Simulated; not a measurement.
# PtSeS4: what a guessed cell relaxes into, part 2 of 3

Aim: relax a trial structure of PtSeS4 and see where it ends.

DFT PBE, scalar-relativistic, plane waves, PAW. Earlier steps stand in the parts before.

### Step 4. Final relaxation

The input, input.yaml:

```yaml
crystal:
  lattice:
    - [4.35934284, 0.0, 0.0]
    - [0.0, 4.35934284, 0.0]
    - [0.0, 0.0, 6.2566299]
  atoms:
    - { symbol: Pt, position: [0.5, 0.5, 0.5] }
    - { symbol: Se, position: [0.0, 0.0, 0.0] }
    - { symbol: S, position: [0.5, 0.0, 0.7338745] }
    - { symbol: S, position: [0.0, 0.5, 0.2661255] }
    - { symbol: S, position: [0.5, 0.0, 0.2661255] }
    - { symbol: S, position: [0.0, 0.5, 0.7338745] }
basis:
  ecutwfc: 420
kpoints:
  mp_grid: { grid: [10, 10, 6] }
hamiltonian:
  xc: pbe
scf:
  occupations: { method: gaussian, width: 0.1 }
output:
  forces: true
  stress: true
  eigenvalues: true
  write_density: true
  write_potential: true
  elf: true
  volumetric_format: npy
relax:
  adjacent_minimum: "off"
  f_tol: 0.01
  max_steps: 80
  cell: { stress_tol: 0.05 }
```

Run with:

```
$ dft run input.yaml --threads 1 --pin off --max-ram 2560MiB --backend cpu --events-out ev --progress --plain --runs-dir out
```

Standard output:

```text
Warning: RAYON_NUM_THREADS=1 ignored (pool sized by the plan → 1); use --threads N
Engine: dft, x86_64-unknown-linux-gnu
Pseudopotentials: kind: paw
Pseudopotential: Pt, paw, valence charge 18, recommended cutoff 420 eV (normal), Pt.paw
Pseudopotential: Se, paw, valence charge 16, recommended cutoff 420 eV (normal), Se.paw
Pseudopotential: S, paw, valence charge 6, recommended cutoff 420 eV (normal), S.paw
Functional definition: PBE
  parameter kappa = 0.804
  parameter beta = 0.06672455060314922
  exchange = pbe_x(kappa = kappa, mu = beta*pi^2/3)
  correlation = pbe_c(beta = beta)
Crystal: 6 atoms, lattice volume = 118.900 Å³
Basis set: ecut = 420 eV, 2341 PW (Γ), exchange–correlation on 60×60×90 points (8 copies of the dense FFT grid, shifted against one another)
Bands: 35, of which v1, the nominal top of the filled ones, is band 29 counted from 1 (28 counted from 0)
Symmetry: 16 space group operations
Space group: P4/mmm (ITA 123), of the structure as read, at distance tolerance 4.9e-5 Å
k-points: 84 of 600
Non-local potential: Pt, projectors of the file, l = 0: 3, l = 1: 2, l = 2: 2, l = 3: 1
Non-local potential: Se, projectors of the file, l = 0: 2, l = 1: 2, l = 2: 3, l = 3: 1
Non-local potential: S, projectors of the file, l = 0: 2, l = 1: 2, l = 2: 2
PAW form: soft (Blöchl's): semilocal exchange-correlation on the pseudo side does not see the compensation charge
PAW one-centre angular grid: Pt, 590 points (default); XC on 64 Gauss nodes
PAW one-centre angular grid: Se, 590 points (default); XC on 64 Gauss nodes
PAW one-centre angular grid: S, 110 points (default); XC on 64 Gauss nodes
Initial density: superposition of atomic densities (neutral atoms: chi_scale 0, normalization atom), corrected by the library's trained network
Initial wavefunctions: pseudopotential atomic-orbital guess
Functional: x = pbe(κ = 0.804, μ = 0.2195149727645171), c = pbe(β = 0.06672455060314922)
SCF iter   1: F=—  HF=-21596.929620 eV  |F-HF|=—  |Δ(HF+E_count)|=         —  Δρ=6.73e-3  dr2=8.29e-2  ethr=1.77e-3  ⟨swp⟩=6.4  Hψ=11696  notcnv=0
preconditioner: auto → LDOS  [metal: Δε(μ)=0.008 eV  Ē_g=7.376 eV  σ=0.100 eV  W_gap=0.05  n_scr=28 (ndim 8)  ℏωp=21.5 eV  f_vac=0.045  D(μ)=5.19/eV (n_scr^D=36)  β→1.0]
SCF iter   2: F=—  HF=-21596.920964 eV  |F-HF|=—  |Δ(HF+E_count)|=   8.66e-3  Δρ=2.81e-3  dr2=1.70e-2  ethr=1.43e-4  ⟨swp⟩=2.3  Hψ=5112  notcnv=0  defer=35
SCF iter   3: F=—  HF=-21596.917932 eV  |F-HF|=—  |Δ(HF+E_count)|=   3.03e-3  Δρ=7.47e-4  dr2=1.34e-3  ethr=2.93e-5  ⟨swp⟩=2.1  Hψ=4352  notcnv=0  defer=35
SCF iter   4: F=—  HF=-21596.917645 eV  |F-HF|=—  |Δ(HF+E_count)|=   2.88e-4  Δρ=2.11e-4  dr2=8.97e-5  ethr=2.30e-6  ⟨swp⟩=2.0  Hψ=4857  notcnv=0  defer=35
SCF iter   5: F=—  HF=-21596.918088 eV  |F-HF|=—  |Δ(HF+E_count)|=   4.43e-4  Δρ=8.26e-5  dr2=6.06e-6  ethr=1.55e-7  ⟨swp⟩=2.4  Hψ=4041  notcnv=0  defer=35
SCF iter   6: F=—  HF=-21596.918087 eV  |F-HF|=—  |Δ(HF+E_count)|=   5.99e-7  Δρ=1.66e-5  dr2=4.92e-7  ethr=1.04e-8  ⟨swp⟩=2.7  Hψ=5435  notcnv=0  defer=35
SCF iter   7: F=-21596.918087 eV  HF=-21596.918087 eV  |F-HF|=2.65e-9  |Δ(HF+E_count)|=   4.31e-8  Δρ=3.22e-6  dr2=1.56e-8  ethr=1.72e-10  ⟨swp⟩=11.0  Hψ=19795  notcnv=0
SCF 1 converged in 7 iterations: F = -21596.918087 eV  dr2 = 1.56e-8
relax step   1: F+E_penalty+E_count = -21596.91808710 eV  Δ(F+E_penalty+E_count) = +0.000e0 eV  max|allowed force component| = 4.220e-2 eV/Å  Δτ_max = 0.0000 Å  P = -2.137 GPa  Ω = 118.900 Å³  (7 SCF iters, dr2 threshold 1.00e-7 eV, accepted)
Crystal: 6 atoms, lattice volume = 114.442 Å³
Basis set: ecut = 420 eV, 2213 PW (Γ), exchange–correlation on 60×60×90 points (8 copies of the dense FFT grid, shifted against one another)
Initial density: handed on by an earlier stage of this run
Initial wavefunctions: those handed on with the density
iter 1 solved again at ethr=3.37e-5 eV; its pass at ethr=3.10e-3 eV (dr2=1.96e-2 eV) is discarded
SCF iter   1: F=—  HF=-21596.936018 eV  |F-HF|=—  |Δ(HF+E_count)|=         —  Δρ=3.23e-3  dr2=1.99e-2  ethr=3.37e-5  ⟨swp⟩=1.0  Hψ=13570  notcnv=0
preconditioner: auto → LDOS  [metal: Δε(μ)=0.004 eV  Ē_g=7.589 eV  σ=0.100 eV  W_gap=0.02  n_scr=28 (ndim 8)  ℏωp=22.0 eV  f_vac=0.038  D(μ)=5.41/eV (n_scr^D=44)  β→1.0]
SCF iter   2: F=—  HF=-21596.932732 eV  |F-HF|=—  |Δ(HF+E_count)|=   3.29e-3  Δρ=1.14e-3  dr2=2.42e-3  ethr=3.37e-5  ⟨swp⟩=2.4  Hψ=4293  notcnv=0
SCF iter   3: F=—  HF=-21596.932776 eV  |F-HF|=—  |Δ(HF+E_count)|=   4.38e-5  Δρ=6.45e-4  dr2=7.44e-4  ethr=4.17e-6  ⟨swp⟩=2.0  Hψ=4180  notcnv=0
SCF iter   4: F=—  HF=-21596.932607 eV  |F-HF|=—  |Δ(HF+E_count)|=   1.69e-4  Δρ=1.72e-4  dr2=8.21e-5  ethr=1.28e-6  ⟨swp⟩=2.0  Hψ=4233  notcnv=0
SCF iter   5: F=—  HF=-21596.933093 eV  |F-HF|=—  |Δ(HF+E_count)|=   4.85e-4  Δρ=3.25e-5  dr2=1.96e-6  ethr=1.42e-7  ⟨swp⟩=2.3  Hψ=4038  notcnv=0
SCF iter   6: F=-21596.933093 eV  HF=-21596.933093 eV  |F-HF|=1.67e-8  |Δ(HF+E_count)|=   6.11e-8  Δρ=6.74e-6  dr2=6.01e-8  ethr=1.03e-9  ⟨swp⟩=9.9  Hψ=22943  notcnv=0
SCF 2 converged in 6 iterations: F = -21596.933093 eV  dr2 = 6.01e-8
  Residual-converged pass: ⟨swp⟩=1.0  Hψ=3277  notcnv=0  max |occ|·‖R‖ = 7.0e-9 eV (tolerance 1.0e-8 eV)  dr2=6.01e-8  dr2_onsite=2.78e-8  max |Δocc| = 7.5e-11
relax step   2: F+E_penalty+E_count = -21596.93309255 eV  Δ(F+E_penalty+E_count) = -1.501e-2 eV  max|allowed force component| = 1.855e-2 eV/Å  Δτ_max = 0.0038 Å  P = +1.242 GPa  Ω = 114.442 Å³  energy of the carried Pulay correction = +4.207e-4 eV  (6 SCF iters, dr2 threshold 6.00e-7 eV, accepted)
Crystal: 6 atoms, lattice volume = 116.034 Å³
Basis set: ecut = 420 eV, 2261 PW (Γ), exchange–correlation on 60×60×90 points (8 copies of the dense FFT grid, shifted against one another)
iter 1 solved again at ethr=3.85e-6 eV; its pass at ethr=3.10e-3 eV (dr2=2.23e-3 eV) is discarded
SCF iter   1: F=—  HF=-21596.938864 eV  |F-HF|=—  |Δ(HF+E_count)|=         —  Δρ=1.14e-3  dr2=2.62e-3  ethr=3.85e-6  ⟨swp⟩=2.0  Hψ=13538  notcnv=0
preconditioner: auto → LDOS  [metal: Δε(μ)=0.004 eV  Ē_g=7.507 eV  σ=0.100 eV  W_gap=0.02  n_scr=28 (ndim 8)  ℏωp=21.8 eV  f_vac=0.042  D(μ)=5.32/eV (n_scr^D=36)  β→1.0]
SCF iter   2: F=—  HF=-21596.938428 eV  |F-HF|=—  |Δ(HF+E_count)|=   4.36e-4  Δρ=3.96e-4  dr2=2.50e-4  ethr=3.85e-6  ⟨swp⟩=2.1  Hψ=4106  notcnv=0
SCF iter   3: F=—  HF=-21596.938924 eV  |F-HF|=—  |Δ(HF+E_count)|=   4.96e-4  Δρ=2.17e-4  dr2=8.33e-5  ethr=4.31e-7  ⟨swp⟩=2.0  Hψ=4178  notcnv=0
SCF iter   4: F=—  HF=-21596.938907 eV  |F-HF|=—  |Δ(HF+E_count)|=   1.70e-5  Δρ=6.11e-5  dr2=1.05e-5  ethr=1.44e-7  ⟨swp⟩=2.0  Hψ=4227  notcnv=0
SCF iter   5: F=-21596.938906 eV  HF=-21596.938906 eV  |F-HF|=1.83e-7  |Δ(HF+E_count)|=   1.15e-6  Δρ=1.27e-5  dr2=2.58e-7  ethr=1.03e-9  ⟨swp⟩=7.6  Hψ=20784  notcnv=0
SCF 3 converged in 5 iterations: F = -21596.938906 eV  dr2 = 2.58e-7
relax step   3: F+E_penalty+E_count = -21596.93890562 eV  Δ(F+E_penalty+E_count) = -5.813e-3 eV  max|allowed force component| = 9.655e-4 eV/Å  Δτ_max = 0.0022 Å  P = -0.036 GPa  Ω = 116.034 Å³  energy of the carried Pulay correction = +2.686e-4 eV  (5 SCF iters, dr2 threshold 6.00e-7 eV, accepted)
Crystal: 6 atoms, lattice volume = 115.996 Å³
Basis set: ecut = 420 eV, 2237 PW (Γ), exchange–correlation on 60×60×90 points (8 copies of the dense FFT grid, shifted against one another)
iter 1 solved again at ethr=8.33e-8 eV; its pass at ethr=3.10e-3 eV (dr2=4.83e-5 eV) is discarded
SCF iter   1: F=—  HF=-21596.938532 eV  |F-HF|=—  |Δ(HF+E_count)|=         —  Δρ=1.77e-4  dr2=2.75e-5  ethr=8.33e-8  ⟨swp⟩=3.0  Hψ=14497  notcnv=0
preconditioner: auto → LDOS  [metal: Δε(μ)=0.003 eV  Ē_g=7.509 eV  σ=0.100 eV  W_gap=0.02  n_scr=28 (ndim 8)  ℏωp=21.8 eV  f_vac=0.042  D(μ)=5.39/eV (n_scr^D=44)  β→1.0]
SCF iter   2: F=—  HF=-21596.939032 eV  |F-HF|=—  |Δ(HF+E_count)|=   5.00e-4  Δρ=6.25e-5  dr2=5.96e-6  ethr=4.74e-8  ⟨swp⟩=2.0  Hψ=4557  notcnv=0
SCF iter   3: F=—  HF=-21596.939028 eV  |F-HF|=—  |Δ(HF+E_count)|=   4.53e-6  Δρ=1.87e-5  dr2=5.30e-7  ethr=1.03e-8  ⟨swp⟩=2.4  Hψ=4478  notcnv=0
SCF iter   4: F=—  HF=-21596.939028 eV  |F-HF|=—  |Δ(HF+E_count)|=   1.36e-8  Δρ=8.64e-6  dr2=1.98e-7  ethr=9.14e-10  ⟨swp⟩=2.0  Hψ=4248  notcnv=0
SCF iter   5: F=-21596.939028 eV  HF=-21596.939028 eV  |F-HF|=4.27e-9  |Δ(HF+E_count)|=   3.21e-8  Δρ=1.94e-6  dr2=6.31e-9  ethr=2.93e-11  ⟨swp⟩=6.4  Hψ=18788  notcnv=0
SCF 4 converged in 5 iterations: F = -21596.939028 eV  dr2 = 6.31e-9
relax step   4: F+E_penalty+E_count = -21596.93902767 eV  Δ(F+E_penalty+E_count) = -1.221e-4 eV  max|allowed force component| = 7.210e-4 eV/Å  Δτ_max = 0.0002 Å  P = -0.006 GPa  Ω = 115.996 Å³  energy of the carried Pulay correction = +2.722e-4 eV  (5 SCF iters, dr2 threshold 1.70e-8 eV, accepted)
Crystal: 6 atoms, lattice volume = 115.989 Å³
iter 1 solved again at ethr=1.23e-7 eV; its pass at ethr=3.10e-3 eV (dr2=7.14e-5 eV) is discarded
SCF iter   1: F=—  HF=-21596.938577 eV  |F-HF|=—  |Δ(HF+E_count)|=         —  Δρ=2.11e-4  dr2=4.04e-5  ethr=1.23e-7  ⟨swp⟩=3.0  Hψ=14382  notcnv=0
preconditioner: auto → LDOS  [metal: Δε(μ)=0.003 eV  Ē_g=7.511 eV  σ=0.100 eV  W_gap=0.02  n_scr=28 (ndim 8)  ℏωp=21.8 eV  f_vac=0.041  D(μ)=5.44/eV (n_scr^D=44)  β→1.0]
SCF iter   2: F=—  HF=-21596.939080 eV  |F-HF|=—  |Δ(HF+E_count)|=   5.03e-4  Δρ=7.51e-5  dr2=7.75e-6  ethr=6.97e-8  ⟨swp⟩=2.0  Hψ=4540  notcnv=0
SCF iter   3: F=—  HF=-21596.939075 eV  |F-HF|=—  |Δ(HF+E_count)|=   4.29e-6  Δρ=1.95e-5  dr2=5.93e-7  ethr=1.34e-8  ⟨swp⟩=2.5  Hψ=4570  notcnv=0
SCF iter   4: F=—  HF=-21596.939076 eV  |F-HF|=—  |Δ(HF+E_count)|=   5.58e-7  Δρ=7.53e-6  dr2=1.45e-7  ethr=1.02e-9  ⟨swp⟩=2.0  Hψ=4222  notcnv=0
SCF iter   5: F=—  HF=-21596.939076 eV  |F-HF|=—  |Δ(HF+E_count)|=   2.86e-8  Δρ=2.05e-6  dr2=6.47e-9  ethr=2.49e-10  ⟨swp⟩=2.0  Hψ=5013  notcnv=0
SCF iter   6: F=—  HF=-21596.939076 eV  |F-HF|=—  |Δ(HF+E_count)|=  2.58e-10  Δρ=3.10e-7  dr2=1.05e-10  ethr=1.12e-11  ⟨swp⟩=2.5  Hψ=4117  notcnv=0
SCF iter   7: F=-21596.939076 eV  HF=-21596.939076 eV  |F-HF|=7.28e-12  |Δ(HF+E_count)|=  4.73e-11  Δρ=7.73e-8  dr2=1.34e-11  ethr=1.00e-12  ⟨swp⟩=6.0  Hψ=13746  notcnv=0
SCF 5 converged in 7 iterations: F = -21596.939076 eV  dr2 = 1.34e-11
relax step   5: F+E_penalty+E_count = -21596.93907592 eV  Δ(F+E_penalty+E_count) = -4.825e-5 eV  max|allowed force component| = 9.691e-5 eV/Å  Δτ_max = 0.0004 Å  P = +0.003 GPa  Ω = 115.989 Å³  energy of the carried Pulay correction = +2.728e-4 eV  (7 SCF iters, accepted)
Initial wavefunctions: pseudopotential atomic-orbital guess (no wavefunctions were taken with the density)
iter 1 solved again at ethr=7.47e-8 eV; its pass at ethr=3.10e-3 eV (dr2=4.33e-5 eV) is discarded
SCF iter   1: F=—  HF=-21596.938280 eV  |F-HF|=—  |Δ(HF+E_count)|=         —  Δρ=3.10e-5  dr2=1.86e-7  ethr=7.47e-8  ⟨swp⟩=4.0  Hψ=19992  notcnv=0
preconditioner: auto → LDOS  [metal: Δε(μ)=0.003 eV  Ē_g=7.511 eV  σ=0.100 eV  W_gap=0.02  n_scr=28 (ndim 8)  ℏωp=21.8 eV  f_vac=0.042  D(μ)=5.44/eV (n_scr^D=44)  β→1.0]
SCF iter   2: F=—  HF=-21596.938789 eV  |F-HF|=—  |Δ(HF+E_count)|=   5.09e-4  Δρ=6.83e-6  dr2=3.28e-8  ethr=3.20e-10  ⟨swp⟩=2.0  Hψ=5381  notcnv=0
SCF iter   3: F=—  HF=-21596.938789 eV  |F-HF|=—  |Δ(HF+E_count)|=   2.18e-8  Δρ=1.55e-6  dr2=4.70e-9  ethr=5.66e-11  ⟨swp⟩=2.0  Hψ=5352  notcnv=0
SCF iter   4: F=—  HF=-21596.938789 eV  |F-HF|=—  |Δ(HF+E_count)|=   1.17e-9  Δρ=4.18e-7  dr2=1.51e-10  ethr=8.11e-12  ⟨swp⟩=2.0  Hψ=4991  notcnv=0
SCF iter   5: F=-21596.938789 eV  HF=-21596.938789 eV  |F-HF|=1.46e-11  |Δ(HF+E_count)|=  1.09e-11  Δρ=1.08e-7  dr2=1.95e-11  ethr=1.00e-12  ⟨swp⟩=6.4  Hψ=13969  notcnv=0
SCF 6 converged in 5 iterations: F = -21596.938789 eV  dr2 = 1.95e-11
relax step   6: F+E_penalty+E_count = -21596.93878929 eV  Δ(F+E_penalty+E_count) = +2.866e-4 eV  max|allowed force component| = 9.390e-5 eV/Å  Δτ_max = 0.0000 Å  P = +0.004 GPa  Ω = 115.989 Å³  stress off target by 4.89e-3 GPa  SCF on the basis re-selected at this cell (its energy is not comparable with the rows above)  (5 SCF iters)
basis re-selected at this cell: Δ(F+E_penalty+E_count) = +2.866e-4 eV, ΔP = +0.002 GPa vs the last step (what re-selecting the basis moved, of the pressure what is left beyond the Pulay correction that the steps carried, after the strain that the cell walked since its last selection, with what the two solves' SCF thresholds leave and, on support functions, any second-order correction that the steps lacked; it is no measure of the basis error at this ecutwfc). This SCF's stress stands 4.89e-3 GPa from its target on what of the cell is left free (relax.cell.stress_tol is 5.00e-2 GPa) and its largest allowed force component is 9.39e-5 eV/Å (relax.f_tol is 1.00e-2 eV/Å): within both
SCF converged after 5 iterations
Free energy (F): -21596.938789 eV
Harris-Foulkes:  -21596.938789 eV  (|F-HF|=1.46e-11)
Internal energy: -21596.911613 eV  (E = F + TS)
E sigma→0 (E₀):  -21596.925201 eV
Entropy (-TS):   -0.027176 eV (-4.529 meV/atom)
Fermi energy:    9.728450 eV
--- Per-component energies (eV) ---
  E_band       = -701.967439
  E_kinetic    = 1168.477509
  E_local      = -5551.842438  (includes V_loc(G=0)·N_el)
  E_nonlocal   = -274.292208
  E_hartree    = 2395.601706
  E_xc         = -748.140118
  E_vxc        = -742.530862  (∫ρ·V_xc dr)
  E_paw        = -13767.873825  (= ΣΔE_a)
  E_vpaw       = -92.982357  (= ΣTr[D̂ρ^β])
  E_aug_tail   = -0.000354  (compensation charges beyond the density's cutoff)
  E_ewald      = -4818.841886
  E_smearing   = -0.027176  (= −TS)
  E_closure    = -0.000000  (closes the sum)
  Σ components = -21596.938789   (vs F -21596.938789, Δ=0.00e0)
--- Forces (eV/Å), atoms counted from 1 ---
  atom   1  Pt    -0.00000000     0.00000000     0.00000000
  atom   2  Se     0.00000000     0.00000000     0.00000000
  atom   3  S      0.00000000     0.00000000    -0.00009390
  atom   4  S      0.00000000     0.00000000     0.00009390
  atom   5  S      0.00000000     0.00000000     0.00009390
  atom   6  S      0.00000000     0.00000000    -0.00009390
  max |Σ_I F_I| component: 2.78e-17 eV/Å
--- Stress (GPa, compression-positive) ---
        0.003657       0.000000       0.000000
        0.000000       0.003657       0.000000
        0.000000       0.000000       0.004890
  P = ⅓ Tr σ = 0.0041 GPa (0.041 kbar)
--- Band table (eV; the first three rows and the last of 84) ---
  k-point 0: bands = ["-89.5601", "-43.7727", "-43.7727", "-43.7523", "-40.1058", "-40.0921", "-40.0921", "-40.0671", "-40.0631", "-6.5845", "-4.1117", "-2.9744", "-2.9307", "-1.5810", "3.5696", "3.5696", "3.6443", "3.6443", "4.0458", "4.2372", "6.1811", "6.3117", "6.8167", "7.3020", "7.3020", "7.7408", "7.7408", "9.2339", "9.9004", "9.9666", "10.0362", "10.0362", "10.9124", "10.9124", "11.5297"]
  k-point 1: bands = ["-89.5601", "-43.7727", "-43.7727", "-43.7523", "-40.1058", "-40.0921", "-40.0921", "-40.0671", "-40.0631", "-6.5226", "-4.4517", "-2.8856", "-2.6117", "-1.6657", "3.3258", "3.3258", "3.8839", "3.9947", "3.9947", "4.4115", "6.1817", "6.1973", "6.6967", "6.6967", "7.0247", "8.2439", "8.2439", "8.9172", "9.6891", "9.9537", "10.2059", "10.2059", "10.8317", "10.8317", "11.8426"]
  k-point 2: bands = ["-89.5601", "-43.7728", "-43.7728", "-43.7523", "-40.1058", "-40.0921", "-40.0921", "-40.0671", "-40.0631", "-6.3661", "-4.9465", "-2.7749", "-2.0889", "-1.8519", "3.1586", "3.1586", "3.5454", "4.4679", "4.4679", "4.8099", "5.9538", "5.9538", "6.1370", "6.1829", "7.2652", "8.3097", "8.6820", "8.6820", "9.2848", "10.0015", "10.6012", "10.6012", "10.6624", "10.6624", "12.4197"]
  k-point 83: bands = ["-89.5601", "-43.7737", "-43.7737", "-43.7520", "-40.1058", "-40.0921", "-40.0921", "-40.0672", "-40.0630", "-4.6599", "-3.5624", "-3.5624", "-3.5128", "-3.5128", "2.2014", "2.2860", "3.9502", "4.3068", "4.3068", "5.0392", "6.0878", "6.0878", "6.1678", "6.3101", "6.3922", "7.7255", "7.7255", "9.7697", "9.8567", "9.8748", "10.8693", "11.4341", "11.7101", "11.7101", "13.3066"]
--- Relaxed structure (5 steps of the walk, 5 accepted, 1 SCFs on fresh bases) ---
  F+E_penalty+E_count = -21596.93878929 eV   max|allowed force component| = 9.390e-5 eV/Å   (the final SCF, on the basis selected at the relaxed cell)
  cell:  # Å, volume = 115.9893 Å³
    - [4.306194485852951, -1.1951765005915772e-33, 0.0]
    - [-1.1951765005915772e-33, 4.306194485852951, 0.0]
    - [0.0, 0.0, 6.255048983209074]
  atoms:
    - { symbol: Pt, position: [0.5, 0.5, 0.49999999999999994] }
    - { symbol: Se, position: [-1.294317306767956e-37, -1.5819433749386152e-36, 2.3105136786936032e-20] }
    - { symbol: S, position: [0.5, 1.351842520402089e-36, 0.7340100751312475] }
    - { symbol: S, position: [-2.1183659920768906e-35, 0.5, 0.26598992486875267] }
    - { symbol: S, position: [0.5, 4.458204056645169e-36, 0.26598992486875267] }
    - { symbol: S, position: [-2.221911376618328e-35, 0.5, 0.7340100751312475] }
```

Wall time 83 s (1 thread of Intel Xeon Platinum 8488C (Sapphire Rapids), shared host); peak memory 0.61 GiB.

Step by step:

| step | E - E(step 1) (eV/cell) | largest force component (eV/Å) | pressure (GPa) | volume (Å³) |
| --- | --- | --- | --- | --- |
| 1 | 0.0000 | 0.0422 | -2.14 | 118.90 |
| 2 | -0.0150 | 0.0186 | 1.24 | 114.44 |
| 3 | -0.0208 | 0.0010 | -0.04 | 116.03 |
| 4 | -0.0209 | 0.0007 | -0.01 | 116.00 |
| 5 | -0.0210 | 0.0001 | 0.00 | 115.99 |
| 6 | -0.0207 | 0.0001 | 0.00 | 115.99 |

Step 1 is the start. Step 6 repeats the geometry before it on a plane-wave basis chosen anew for that cell, so its energy need not be comparable with the rows above.

|  | before | after | change |
| --- | --- | --- | --- |
| a (Å) | 4.359 | 4.306 | -1.2 % |
| b (Å) | 4.359 | 4.306 | -1.2 % |
| c (Å) | 6.257 | 6.255 | 0.0 % |
| volume (Å³/atom) | 19.82 | 19.33 | -2.4 % |
| shortest distance (Å) | 2.625 | 2.604 | -0.8 % |
| space group (0.01 Å) | P4/mmm | P4/mmm | same |

The run keeps the 16 symmetry operations of the start, so it could not have lowered the symmetry.

Density in a lattice plane of the grid's cell (edges 4.31 and 6.26 Å, at 0.000 of the third edge), which holds Se and S.

Ten even steps from '0' (0.01 e/Å³) to '9' (45.44 e/Å³):
```
4200000000000002
0000000000000000
0000000000000000
0000000000000000
0000000000000000
0000000000000000
0000000000000000
0000000000000000
0000000000000000
0000000000000000
0000000000000000
0000000000000000
0000000000000000
0000000000000000
0000000000000000
0000000000000000
0000000000000000
0000000000000000
4200000000000002
9510000000000015
```
Columns run along the first of these edges and rows up along the second, over one cell in 16 and 20 even steps from the bottom left corner. Atoms in the plane (fractional): Se at (1.00, 0.00), S at (0.50, 0.73), S at (0.50, 0.27).

ELF in the same plane.

Values, 12 rows by 8 columns:
```
0.62 0.75 0.48 0.48 0.64 0.48 0.48 0.75
0.58 0.45 0.53 0.88 0.79 0.88 0.53 0.45
0.10 0.14 0.73 0.76 0.00 0.76 0.73 0.14
0.03 0.10 0.67 0.81 0.46 0.81 0.67 0.10
0.01 0.04 0.31 0.63 0.72 0.63 0.31 0.04
0.01 0.01 0.05 0.11 0.14 0.11 0.05 0.01
0.01 0.04 0.31 0.63 0.72 0.63 0.31 0.04
0.03 0.10 0.67 0.81 0.46 0.81 0.67 0.10
0.10 0.14 0.73 0.76 0.00 0.76 0.73 0.14
0.58 0.45 0.53 0.88 0.79 0.88 0.53 0.45
0.62 0.75 0.48 0.48 0.64 0.48 0.48 0.75
0.19 0.67 0.60 0.13 0.09 0.13 0.60 0.67
```
Columns run along the first of these edges and rows up along the second, over one cell in 8 and 12 even steps from the bottom left corner. Atoms in the plane (fractional): Se at (1.00, 0.00), S at (0.50, 0.73), S at (0.50, 0.27).

Both are smooth fields of the valence electrons: close to the nuclei they are not physical.

Outside the cores ELF peaks at 0.90 in the shell around S, 0.8 Å from S; 0.78 in the shell around Se, 0.8 Å from Se.

(Part 2 of 3 ends here.)
